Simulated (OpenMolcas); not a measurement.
# Ag⁵⁺ among point charges: CASSCF and CASPT2 levels and susceptibility, part 2 of 2

Aim: the splitting of the states of Ag⁵⁺ in the field of 5 point charges, its lowest levels with spin-orbit coupling and its magnetic susceptibility.

OpenMolcas 26.06; ANO-RCC-VDZP, DKH2, active space 6 electrons in 5 orbitals (4d), orbitals: per spin and parity. Surroundings: 5 point charges of -1 e arranged as a square pyramid (C4v), 2.16 Å from the ion, with the axial distance 2.354 Å. Earlier steps stand in the parts before.

## (7) CASPT2: IPEA 0.25, imaginary shift 0.1 (closed shells correlated: 4s 4p)

The input, a.inp:

```
>>> COPY JOB001 $Project.JobIph
&CASPT2
Multistate=5 1 2 3 4 5
NoMult
Frozen=14
IPEA=0.25
Imaginary=0.1
MaxIter=60
WThr=0.0 0.3 0.05
PrWF=0.5
NoMix
>>> COPY JOB002 $Project.JobIph
&CASPT2
Multistate=45 1 2 3 4 5 6 7 8 9 10 11 12 13 14 15 16 17 18 19 20 21 22
23 24 25 26 27 28 29 30 31 32 33 34 35 36 37 38 39 40 41 42 43 44 45
NoMult
Frozen=14
IPEA=0.25
Imaginary=0.1
MaxIter=60
WThr=0.0 0.3 0.05
PrWF=0.5
NoMix
>>> COPY JOB003 $Project.JobIph
&CASPT2
Multistate=50 1 2 3 4 5 6 7 8 9 10 11 12 13 14 15 16 17 18 19 20 21 22
23 24 25 26 27 28 29 30 31 32 33 34 35 36 37 38 39 40 41 42 43 44 45 46
47 48 49 50
NoMult
Frozen=14
IPEA=0.25
Imaginary=0.1
MaxIter=60
WThr=0.0 0.3 0.05
PrWF=0.5
NoMix
```

On the command line:

```console
$ OMP_NUM_THREADS=1 MOLCAS_MEM=1689 MOLCAS_PROJECT=a pymolcas a.inp > a.log
```

What it wrote:

```text
Orbital specifications:
      -----------------------

      Symmetry species                           1
                                                 a
      Frozen orbitals                           14
      Inactive orbitals                          4
      Active orbitals                            5
      Secondary orbitals                        20
      Deleted orbitals                           0
      Number of basis functions                 43
Type of calculation                        SS-CASPT2
      Fock operator                              state-specific
      IPEA shift                                 0.25
      Real shift                                 0.00
      Imaginary shift                            0.10
      The input orbitals will be transformed to quasi-canonical
Reference energy:       -5311.4936498934
      E2 (Non-variational):      -0.2104759743
      Shift correction:          -0.0000606698
      E2 (Variational):          -0.2105366441
      Total energy:           -5311.7041865375
      Residual norm:              0.0000000360
      Reference weight:           0.96647
      Contributions to the CASPT2 correlation energy
      Active & Virtual Only:         -0.0589060773
      One Inactive Excited:          -0.1045574323
      Two Inactive Excited:          -0.0470124647
Reference energy:       -5311.4936498934
      E2 (Non-variational):      -0.2104759743
      Shift correction:          -0.0000606698
      E2 (Variational):          -0.2105366441
      Total energy:           -5311.7041865375
      Residual norm:              0.0000000360
      Reference weight:           0.96647
      Contributions to the CASPT2 correlation energy
      Active & Virtual Only:         -0.0589060773
      One Inactive Excited:          -0.1045574323
      Two Inactive Excited:          -0.0470124647
::    CASPT2 Root  1     Total energy:  -5311.70418654
::    CASPT2 Root  2     Total energy:  -5311.70418654
::    CASPT2 Root  3     Total energy:  -5311.70393385
::    CASPT2 Root  4     Total energy:  -5311.69293249
::    CASPT2 Root  5     Total energy:  -5311.68500946
Orbital specifications:
      -----------------------

      Symmetry species                           1
                                                 a
      Frozen orbitals                           14
      Inactive orbitals                          4
      Active orbitals                            5
      Secondary orbitals                        20
      Deleted orbitals                           0
      Number of basis functions                 43
Type of calculation                        SS-CASPT2
      Fock operator                              state-specific
      IPEA shift                                 0.25
      Real shift                                 0.00
      Imaginary shift                            0.10
      The input orbitals will be transformed to quasi-canonical
Reference energy:       -5311.3910297082
      E2 (Non-variational):      -0.2140706558
      Shift correction:          -0.0000615952
      E2 (Variational):          -0.2141322510
      Total energy:           -5311.6051619592
      Residual norm:              0.0000006058
      Reference weight:           0.96586
      Contributions to the CASPT2 correlation energy
      Active & Virtual Only:         -0.0573347810
      One Inactive Excited:          -0.1136079229
      Two Inactive Excited:          -0.0431279519
Reference energy:       -5311.3910297082
      E2 (Non-variational):      -0.2140706555
      Shift correction:          -0.0000615952
      E2 (Variational):          -0.2141322507
      Total energy:           -5311.6051619589
      Residual norm:              0.0000006058
      Reference weight:           0.96586
      Contributions to the CASPT2 correlation energy
      Active & Virtual Only:         -0.0573347812
      One Inactive Excited:          -0.1136079227
      Two Inactive Excited:          -0.0431279516
::    CASPT2 Root  1     Total energy:  -5311.60516196
::    CASPT2 Root  2     Total energy:  -5311.60516196
::    CASPT2 Root  3     Total energy:  -5311.60158606
::    CASPT2 Root  4     Total energy:  -5311.60154313
::    CASPT2 Root  5     Total energy:  -5311.60098467
::    CASPT2 Root  6     Total energy:  -5311.60098467
::    CASPT2 Root  7     Total energy:  -5311.59960300
::    CASPT2 Root  8     Total energy:  -5311.59949452
::    CASPT2 Root  9     Total energy:  -5311.59928948
::    CASPT2 Root 10     Total energy:  -5311.59928948
::    CASPT2 Root 11     Total energy:  -5311.59789191
::    CASPT2 Root 12     Total energy:  -5311.59941880
::    CASPT2 Root 13     Total energy:  -5311.59941880
::    CASPT2 Root 14     Total energy:  -5311.59331606
::    CASPT2 Root 15     Total energy:  -5311.59723979
::    CASPT2 Root 16     Total energy:  -5311.59061013
::    CASPT2 Root 17     Total energy:  -5311.59017881
::    CASPT2 Root 18     Total energy:  -5311.59017881
::    CASPT2 Root 19     Total energy:  -5311.58989340
::    CASPT2 Root 20     Total energy:  -5311.58989340
::    CASPT2 Root 21     Total energy:  -5311.58821902
::    CASPT2 Root 22     Total energy:  -5311.57744577
::    CASPT2 Root 23     Total energy:  -5311.57836055
::    CASPT2 Root 24     Total energy:  -5311.57800077
::    CASPT2 Root 25     Total energy:  -5311.57800077
::    CASPT2 Root 26     Total energy:  -5311.57283025
::    CASPT2 Root 27     Total energy:  -5311.57253939
::    CASPT2 Root 28     Total energy:  -5311.57253939
::    CASPT2 Root 29     Total energy:  -5311.57186750
::    CASPT2 Root 30     Total energy:  -5311.57145398
Orbital specifications:
      -----------------------

      Symmetry species                           1
                                                 a
      Frozen orbitals                           14
      Inactive orbitals                          4
      Active orbitals                            5
      Secondary orbitals                        20
      Deleted orbitals                           0
      Number of basis functions                 43
Type of calculation                        SS-CASPT2
      Fock operator                              state-specific
      IPEA shift                                 0.25
      Real shift                                 0.00
      Imaginary shift                            0.10
      The input orbitals will be transformed to quasi-canonical
Reference energy:       -5311.3399216204
      E2 (Non-variational):      -0.2123239786
      Shift correction:          -0.0000591160
      E2 (Variational):          -0.2123830946
      Total energy:           -5311.5523047149
      Residual norm:              0.0000004021
      Reference weight:           0.96667
      Contributions to the CASPT2 correlation energy
      Active & Virtual Only:         -0.0561127592
      One Inactive Excited:          -0.1136779194
      Two Inactive Excited:          -0.0425333000
Reference energy:       -5311.3397706858
      E2 (Non-variational):      -0.2148562485
      Shift correction:          -0.0000619361
      E2 (Variational):          -0.2149181846
      Total energy:           -5311.5546888704
      Residual norm:              0.0000004365
      Reference weight:           0.96572
      Contributions to the CASPT2 correlation energy
      Active & Virtual Only:         -0.0564507335
      One Inactive Excited:          -0.1174239630
      Two Inactive Excited:          -0.0409815519
::    CASPT2 Root  1     Total energy:  -5311.55230471
::    CASPT2 Root  2     Total energy:  -5311.55468887
::    CASPT2 Root  3     Total energy:  -5311.55468887
::    CASPT2 Root  4     Total energy:  -5311.55417854
::    CASPT2 Root  5     Total energy:  -5311.55411089
::    CASPT2 Root  6     Total energy:  -5311.55069475
::    CASPT2 Root  7     Total energy:  -5311.55012247
::    CASPT2 Root  8     Total energy:  -5311.55012247
::    CASPT2 Root  9     Total energy:  -5311.54750306
::    CASPT2 Root 10     Total energy:  -5311.54872806
::    CASPT2 Root 11     Total energy:  -5311.54657118
::    CASPT2 Root 12     Total energy:  -5311.54657118
::    CASPT2 Root 13     Total energy:  -5311.54737797
::    CASPT2 Root 14     Total energy:  -5311.53863875
::    CASPT2 Root 15     Total energy:  -5311.53912163
::    CASPT2 Root 16     Total energy:  -5311.53912163
::    CASPT2 Root 17     Total energy:  -5311.53903013
::    CASPT2 Root 18     Total energy:  -5311.54075588
::    CASPT2 Root 19     Total energy:  -5311.54098291
::    CASPT2 Root 20     Total energy:  -5311.53910047
::    CASPT2 Root 21     Total energy:  -5311.53761534
::    CASPT2 Root 22     Total energy:  -5311.53761534
::    CASPT2 Root 23     Total energy:  -5311.52620916
::    CASPT2 Root 24     Total energy:  -5311.53112792
::    CASPT2 Root 25     Total energy:  -5311.52241718
::    CASPT2 Root 26     Total energy:  -5311.52054774
::    CASPT2 Root 27     Total energy:  -5311.52054774
::    CASPT2 Root 28     Total energy:  -5311.50855017
::    CASPT2 Root 29     Total energy:  -5311.49756664
::    CASPT2 Root 30     Total energy:  -5311.49756664
```

Time for this run: 9.3 s (1 thread of Arm Neoverse V1, shared host).

SS-CASPT2: lowest energy less the reference's lowest, -0.2105 hartree; reference weights 0.958 to 0.967.

States without spin-orbit coupling:

```
  state  degeneracy  E (cm-1)  free-ion L (%)
quintet           2         0         D (100)
quintet           1        55         D (100)
quintet           1      2470         D (100)
quintet           1      4209         D (100)
triplet           2     21733          H (93)
triplet           1     22518          H (90)
triplet           1     22528          H (90)
triplet           2     22650          H (92)
triplet           1     22953          H (95)
triplet           1     22977          H (83)
triplet           2     22994          P (56)
triplet           2     23022          H (84)
triplet           1     23329          H (89)
triplet           1     23472          P (82)
triplet           1     24333          F (77)
triplet           1     24927          F (86)
triplet           2     25022          F (66)
triplet           2     25084          F (71)
triplet           1     25452          F (74)
triplet           1     27616          G (75)
triplet           2     27695          G (81)
triplet           1     27816          G (98)
triplet           1     28829          G (78)
triplet           2     28893          G (79)
```

With spin-orbit coupling:

```json
{"E (cm-1)": "0", "Degeneracy": "1", "2S+1": "5", "g": ""}
{"E (cm-1)": "67", "Degeneracy": "2", "2S+1": "5", "g": "0.00 0.00 3.16"}
{"E (cm-1)": "260", "Degeneracy": "1", "2S+1": "5", "g": ""}
{"E (cm-1)": "340", "Degeneracy": "1", "2S+1": "5", "g": ""}
{"E (cm-1)": "800", "Degeneracy": "2", "2S+1": "5", "g": "0.00 0.00 9.64"}
{"E (cm-1)": "2890", "Degeneracy": "1", "2S+1": "5", "g": ""}
{"E (cm-1)": "3010", "Degeneracy": "1", "2S+1": "5", "g": ""}
{"E (cm-1)": "3120", "Degeneracy": "2", "2S+1": "5", "g": "0.00 0.00 3.94"}
{"E (cm-1)": "3170", "Degeneracy": "1", "2S+1": "5", "g": ""}
{"E (cm-1)": "3460", "Degeneracy": "1", "2S+1": "5", "g": ""}
{"E (cm-1)": "3550", "Degeneracy": "1", "2S+1": "5", "g": ""}
{"E (cm-1)": "4670", "Degeneracy": "2", "2S+1": "5", "g": "0.00 0.00 1.04"}
{"E (cm-1)": "4830", "Degeneracy": "1", "2S+1": "5", "g": ""}
{"E (cm-1)": "4990", "Degeneracy": "2", "2S+1": "5", "g": "0.00 0.00 3.88"}
{"E (cm-1)": "5540", "Degeneracy": "1", "2S+1": "5", "g": ""}
{"E (cm-1)": "7070", "Degeneracy": "1", "2S+1": "5", "g": ""}
{"E (cm-1)": "7540", "Degeneracy": "2", "2S+1": "5", "g": "0.00 0.00 0.56"}
{"E (cm-1)": "8260", "Degeneracy": "1", "2S+1": "5", "g": ""}
{"E (cm-1)": "8290", "Degeneracy": "1", "2S+1": "5", "g": ""}
{"E (cm-1)": "21710", "Degeneracy": "1", "2S+1": "3", "g": ""}
{"E (cm-1)": "21790", "Degeneracy": "1", "2S+1": "3", "g": ""}
{"E (cm-1)": "21850", "Degeneracy": "2", "2S+1": "3", "g": "0.00 0.00 1.17"}
{"E (cm-1)": "22340", "Degeneracy": "1", "2S+1": "3", "g": ""}
{"E (cm-1)": "23000", "Degeneracy": "1", "2S+1": "3", "g": ""}
```

Powder χT (cm³ K/mol): 0.23 at 2 K, 0.58 at 5 K, 1.16 at 10 K, 2.27 at 20 K, 4.07 at 50 K, 4.78 at 100 K, 5.02 at 150 K, 5.15 at 200 K, 5.23 at 250 K, 5.28 at 300 K.

## (8) The methods side by side

A. CASSCF
B. SS-CASPT2, IPEA 0.25, imaginary shift 0.1 (closed shells correlated: 4s 4p)

```
method  ground state  first state of that spin (cm-1)  first gap with spin-orbit (cm-1)  χT at 300 K
     A       quintet                    quintet 32.71                              67.5         5.29
     B       quintet                    quintet 55.46                              67.0         5.28
```

## (9) What came out

This closing draws on all 2 parts.

| quantity | value |
| --- | --- |
| method | SS-CASPT2, IPEA 0.25, imaginary shift 0.1 (closed shells correlated: 4s 4p) |
| spin-free ground state | quintet, 2-fold in its orbital part |
| first state of the same spin within the active space | quintet at 55.5 cm⁻¹ |
| lowest level | 1-fold |
| next level | 67.0 cm⁻¹ |
| χT at 300 K | 5.28 cm³ K/mol |
| effective moment at 300 K | 6.50 μB |

Cost by method:

```
                                              method  time of its own steps  time with the reference
                                           A. CASSCF                   30 s                     30 s
B. SS-CASPT2, IPEA 0.25, imaginary shift 0.1, +4s 4p                  9.3 s                     39 s
```

Times are of one thread on a shared host.

What this shows: The spin-free ground state (quintet) comes to 100 % from free-ion D terms and keeps the highest spin of the shell. χT at 300 K is 5.28, against 3.01 cm³ K/mol for the spin alone, so orbital moment adds to it. An active space of the d shell alone favours high spin; real ions in strong fields can be low spin. The field of point charges can differ much from that of real complexes. With metal d orbitals alone active, the gaps between spin states are rough; where two lie within a few thousand cm-1, their order is open. Point charges carry no covalency, so the field is a model and not that of real ligands.
